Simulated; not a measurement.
# The iron atom (quintet): wave-function methods side by side, def2-TZVP

How much of the correlation energy of the iron atom (quintet) does each wave-function method recover here?

Program: an electronic-structure code, Gaussian basis. Level of theory: def2-TZVP, core rule «outside noble gas», up to 9 orbitals frozen. These are calculated values, not measurements.

Plan: UHF; CCSD(T) on ROHF; CCSD(T) on UHF; CISD; CCSDT(Q) on ROHF; CCSDT(Q) on UHF; CASSCF and MRCISD+Q, 8 electrons in 6 orbitals; CASSCF and MRCISD+Q(relaxed), 8 electrons in 6 orbitals; CASSCF and NEVPT4(SD), 8 electrons in 6 orbitals; CASSCF and NEVPT2, 8 electrons in 6 orbitals.

### 1 The atom

A free atom, in its lowest state of this spin that the program finds.

1 atom, charge 0, spin multiplicity 5.

In the tables R marks a restricted open-shell determinant and U an unrestricted one; 'valence' is the active space of 8 electrons in 6 orbitals; energies count from the table's Hartree-Fock row.

### 2 UHF

The input, in.yaml:

```yaml
crystal:
  periodic: [false, false, false]
  atoms:
    - {symbol: Fe, position_ang: [0.000000, 0.000000, 0.000000]}
basis:
  gaussian: {orbitals: def2-TZVP}
magnetization: {spin_polarized: true, initial_magnetization: 4}
hamiltonian: {xc: hf}
output: {orbitals: {seedname: orbitals}}
```

Started as:

```bash
$ dft run in.yaml --threads 1 --pin off --events-out ev --progress --plain --max-ram 2393MiB
```

Output:

```text
Functional definition: HF
  name "HF"
  cite "Fock, Z. Phys. 61, 126 (1930) doi:10.1007/BF01340294"
  parent pbe
  exchange = exact_x
  correlation = 0
305 factors; integrals over basis functions are off by at most 7.4e-5 eV
mean field evaluation 1: about -34351.8871 eV, gradient 1.0e1 eV
mean field evaluation 2: about -34351.9025 eV, gradient 1.0e1 eV
mean field evaluation 4: about -34352.3826 eV, gradient 2.4e0 eV
mean field evaluation 8: about -34352.4013 eV, gradient 1.2e-1 eV
mean field evaluation 16: about -34352.4015 eV, gradient 2.1e-3 eV
mean field evaluation 32: about -34352.4015 eV, gradient 1.5e-4 eV
mean field evaluation 64: about -34352.4015 eV, gradient 2.2e-4 eV
mean field evaluation 96: about -34352.4014 eV, gradient 2.0e-4 eV
mean field evaluation 128: about -34352.3986 eV, gradient 1.8e-1 eV
mean field evaluation 160: about -34352.4010 eV, gradient 2.8e-1 eV
mean field evaluation 192: about -34350.1783 eV, gradient 9.3e-1 eV
mean field evaluation 224: about -34352.4015 eV, gradient 8.4e-5 eV
mean field evaluation 256: about -34350.5130 eV, gradient 4.9e-1 eV
mean field evaluation 288: about -34350.4020 eV, gradient 9.1e-1 eV
mean field evaluation 320: about -34352.4015 eV, gradient 4.1e-3 eV
mean field evaluation 352: about -34352.4015 eV, gradient 2.4e-4 eV
mean field evaluation 384: about -34352.4015 eV, gradient 2.6e-4 eV
mean field -34352.40150948 eV, -1262.4274705793 hartree, gradient 2.9e-6 eV, S^2 6.015778; 2 other end points of the search recorded, 0 dependent functions left out
reference -34352.40150948 eV, -1262.4274705793 hartree; 15, 11 occupied and 30, 34 virtual orbitals, 305 factors
Total energy: -34352.40150948 eV, -1262.4274705793 hartree
```

Wall time 2 s (1 thread of Arm Neoverse V1, shared host).

From the report: ⟨S²⟩ of the determinant 6.016 (pure quintet: 6.00).

### 3 CCSD(T) on ROHF

The input, in.yaml:

```yaml
crystal:
  periodic: [false, false, false]
  atoms:
    - {symbol: Fe, position_ang: [0.000000, 0.000000, 0.000000]}
basis:
  gaussian: {orbitals: def2-TZVP}
magnetization: {spin_polarized: false, initial_magnetization: 4}
correlation: {method: ccsd_t, electrons: outside_noble_gas}
```

Same command.

Output (excerpt; [...] marks lines left out):

```text
Functional definition: HF
  name "HF"
  cite "Fock, Z. Phys. 61, 126 (1930) doi:10.1007/BF01340294"
  parent pbe
[...]
305 factors; integrals over basis functions are off by at most 7.4e-5 eV
[...]
mean field -34352.25211331 eV, -1262.4219803715 hartree, gradient 1.4e-6 eV, S^2 6.000000; 16 other end points of the search recorded, 0 dependent functions left out
[...]
determinant -34352.25211331 eV, -1262.4219803715 hartree, with singles and doubles -34356.62701011 eV, -1262.5827548633 hartree
determinant -34352.25158913 eV, -1262.4219611082 hartree, with singles and doubles -34356.62659964 eV, -1262.5827397790 hartree
determinant -34350.42371676 eV, -1262.3547880375 hartree, with singles and doubles -34355.42562173 eV, -1262.5386046546 hartree
determinant -34350.29307751 eV, -1262.3499871336 hartree, with singles and doubles -34355.56017934 eV, -1262.5435495557 hartree
determinant -34350.06684561 eV, -1262.3416732647 hartree, with singles and doubles -34355.19134376 eV, -1262.5299950982 hartree
determinant -34349.01626996 eV, -1262.3030653214 hartree, with singles and doubles -34354.32453327 eV, -1262.4981404000 hartree
determinant -34352.25211331 eV, -1262.4219803715 hartree, with singles and doubles -34356.62775686 eV, -1262.5827823059 hartree
determinant -34352.25158913 eV, -1262.4219611082 hartree, with singles and doubles -34356.62720416 eV, -1262.5827619945 hartree
[...]
9 core orbitals not correlated: weight in the atoms' cores, before any rotation towards them, 1.000 or more for the frozen orbitals, at most 0.000 for the correlated occupied ones
reference -34352.25211331 eV, -1262.4219803715 hartree; 6, 2 occupied and 30, 34 virtual orbitals, 305 factors
second order -3.93359163 eV of doubles, -0.03911127 eV of singles
cycle   1  -4.37564315 eV  change    4.0e-7 eV  update   1.8e-6
perturbative correction -0.10826867 eV, -0.0039788003 hartree
Total energy: -34356.73602513 eV, -1262.5867610915 hartree
```

Run time: 6.5 s. Hardware: 1 thread of Arm Neoverse V1, shared host.

From the report: correlation -4.4839 eV; T1 0.027; largest double amplitude 0.13.

### 4 CCSD(T) on UHF

The input, in.yaml:

```yaml
crystal:
  periodic: [false, false, false]
  atoms:
    - {symbol: Fe, position_ang: [0.000000, 0.000000, 0.000000]}
basis:
  gaussian: {orbitals: def2-TZVP}
magnetization: {spin_polarized: true, initial_magnetization: 4}
correlation: {method: ccsd_t, electrons: outside_noble_gas}
```

Launched as before.

Output (excerpt; [...] marks lines left out):

```text
Functional definition: HF
  name "HF"
  cite "Fock, Z. Phys. 61, 126 (1930) doi:10.1007/BF01340294"
  parent pbe
[...]
305 factors; integrals over basis functions are off by at most 7.4e-5 eV
[...]
mean field -34352.40150948 eV, -1262.4274705793 hartree, gradient 8.7e-10 eV, S^2 6.015778; 19 other end points of the search recorded, 0 dependent functions left out
determinant -34352.40150948 eV, -1262.4274705793 hartree, with singles and doubles -34356.69543674 eV, -1262.5852694955 hartree
determinant -34352.40147478 eV, -1262.4274693040 hartree, with singles and doubles -34356.69524629 eV, -1262.5852624967 hartree
determinant -34352.40144202 eV, -1262.4274681004 hartree, with singles and doubles -34356.69506747 eV, -1262.5852559251 hartree
determinant -34350.54853564 eV, -1262.3593750469 hartree, with singles and doubles -34355.51407916 eV, -1262.5418554053 hartree
[...]
determinant -34349.11196264 eV, -1262.3065819629 hartree, with singles and doubles -34354.36412932 eV, -1262.4995955282 hartree
determinant -34352.40150948 eV, -1262.4274705793 hartree, with singles and doubles -34356.69613194 eV, -1262.5852950438 hartree
determinant -34352.40147478 eV, -1262.4274693040 hartree, with singles and doubles -34356.69592943 eV, -1262.5852876018 hartree
determinant -34352.40144202 eV, -1262.4274681004 hartree, with singles and doubles -34356.69573585 eV, -1262.5852804875 hartree
9 core orbitals not correlated: weight in the atoms' cores, before any rotation towards them, 1.000 or more for the frozen orbitals, at most 0.000 for the correlated occupied ones
reference -34352.40150948 eV, -1262.4274705793 hartree; 6, 2 occupied and 30, 34 virtual orbitals, 305 factors
second order -3.91857118 eV of doubles, -0.00000000 eV of singles
cycle   1  -4.29462196 eV  change    5.0e-7 eV  update   1.5e-6
perturbative correction -0.10666443 eV, -0.0039198456 hartree
Total energy: -34356.80279588 eV, -1262.5892148711 hartree
```

It took 7 s on 1 thread of Arm Neoverse V1, shared host.

From the report: ⟨S²⟩ of the determinant 6.016 (pure quintet: 6.00); correlation -4.4013 eV; T1 0.021; largest double amplitude 0.13.

### 5 CISD

The input, in.yaml:

```yaml
crystal:
  periodic: [false, false, false]
  atoms:
    - {symbol: Fe, position_ang: [0.000000, 0.000000, 0.000000]}
basis:
  gaussian: {orbitals: def2-TZVP}
magnetization: {spin_polarized: false, initial_magnetization: 4}
correlation: {active_space: {ras: {orbitals: [2, 4, 30], electrons: 8, max_holes: 2, max_particles: 2}, fixed_orbitals: true}}
```

Same command.

Output (excerpt; [...] marks lines left out):

```text
Functional definition: HF
  name "HF"
  cite "Fock, Z. Phys. 61, 126 (1930) doi:10.1007/BF01340294"
  parent pbe
[...]
305 factors; integrals over basis functions are off by at most 7.4e-5 eV
[...]
mean field -34352.25211331 eV, -1262.4219803715 hartree, gradient 2.2e-6 eV, S^2 6.000000; 13 other end points of the search recorded, 0 dependent functions left out
reference -34352.25211331 eV, -1262.4219803715 hartree; 15, 11 occupied and 30, 34 virtual orbitals, 305 factors
state -34356.41357573 eV, -1262.5749112945 hartree
Total energy: -34356.41357573 eV, -1262.5749112945 hartree
```

It took 5.5 s on 1 thread of Arm Neoverse V1, shared host.

From the report: 12,312 determinants.

### 6 CCSDT(Q) on ROHF

The input, in.yaml:

```yaml
crystal:
  periodic: [false, false, false]
  atoms:
    - {symbol: Fe, position_ang: [0.000000, 0.000000, 0.000000]}
basis:
  gaussian: {orbitals: def2-TZVP}
magnetization: {spin_polarized: false, initial_magnetization: 4}
correlation: {method: ccsdt_q, electrons: outside_noble_gas}
```

The command is unchanged.

Output (excerpt; [...] marks lines left out):

```text
Functional definition: HF
  name "HF"
  cite "Fock, Z. Phys. 61, 126 (1930) doi:10.1007/BF01340294"
  parent pbe
[...]
441 factors; integrals over basis functions are off by at most 3.7e-8 eV
[...]
mean field -34352.25211371 eV, -1262.4219803861 hartree, gradient 2.1e-10 eV, S^2 6.000000; 16 other end points of the search recorded, 0 dependent functions left out
[...]
determinant -34352.25211371 eV, -1262.4219803861 hartree, with singles and doubles -34356.62700188 eV, -1262.5827545610 hartree
determinant -34352.25158953 eV, -1262.4219611227 hartree, with singles and doubles -34356.62659130 eV, -1262.5827394725 hartree
determinant -34350.42371751 eV, -1262.3547880652 hartree, with singles and doubles -34355.42562714 eV, -1262.5386048537 hartree
determinant -34350.29307806 eV, -1262.3499871537 hartree, with singles and doubles -34355.56018743 eV, -1262.5435498529 hartree
[...]
determinant -34349.01627065 eV, -1262.3030653470 hartree, with singles and doubles -34354.32453886 eV, -1262.4981406056 hartree
determinant -34352.25211371 eV, -1262.4219803861 hartree, with singles and doubles -34356.62774874 eV, -1262.5827820077 hartree
determinant -34352.25158953 eV, -1262.4219611227 hartree, with singles and doubles -34356.62719624 eV, -1262.5827617036 hartree
9 core orbitals not correlated: weight in the atoms' cores, before any rotation towards them, 1.000 or more for the frozen orbitals, at most 0.000 for the correlated occupied ones
reference -34352.25211371 eV, -1262.4219803861 hartree; 6, 2 occupied and 30, 34 virtual orbitals, 441 factors
second order -3.93359714 eV of doubles, -0.03911128 eV of singles
cycle   1  -4.18170501 eV  change   -2.1e-1 eV  update   7.4e-2
[...]
cycle  23  -4.49841722 eV  change    2.7e-7 eV  update   3.6e-7
perturbative correction -0.00264120 eV, -0.0000970622 hartree
Total energy: -34356.75317213 eV, -1262.5873912319 hartree
```

Wall time 15 s (1 thread of Arm Neoverse V1, shared host).

From the report: correlation -4.5011 eV; T1 0.027; largest double amplitude 0.14.

(Part 1 of 2 ends here.)
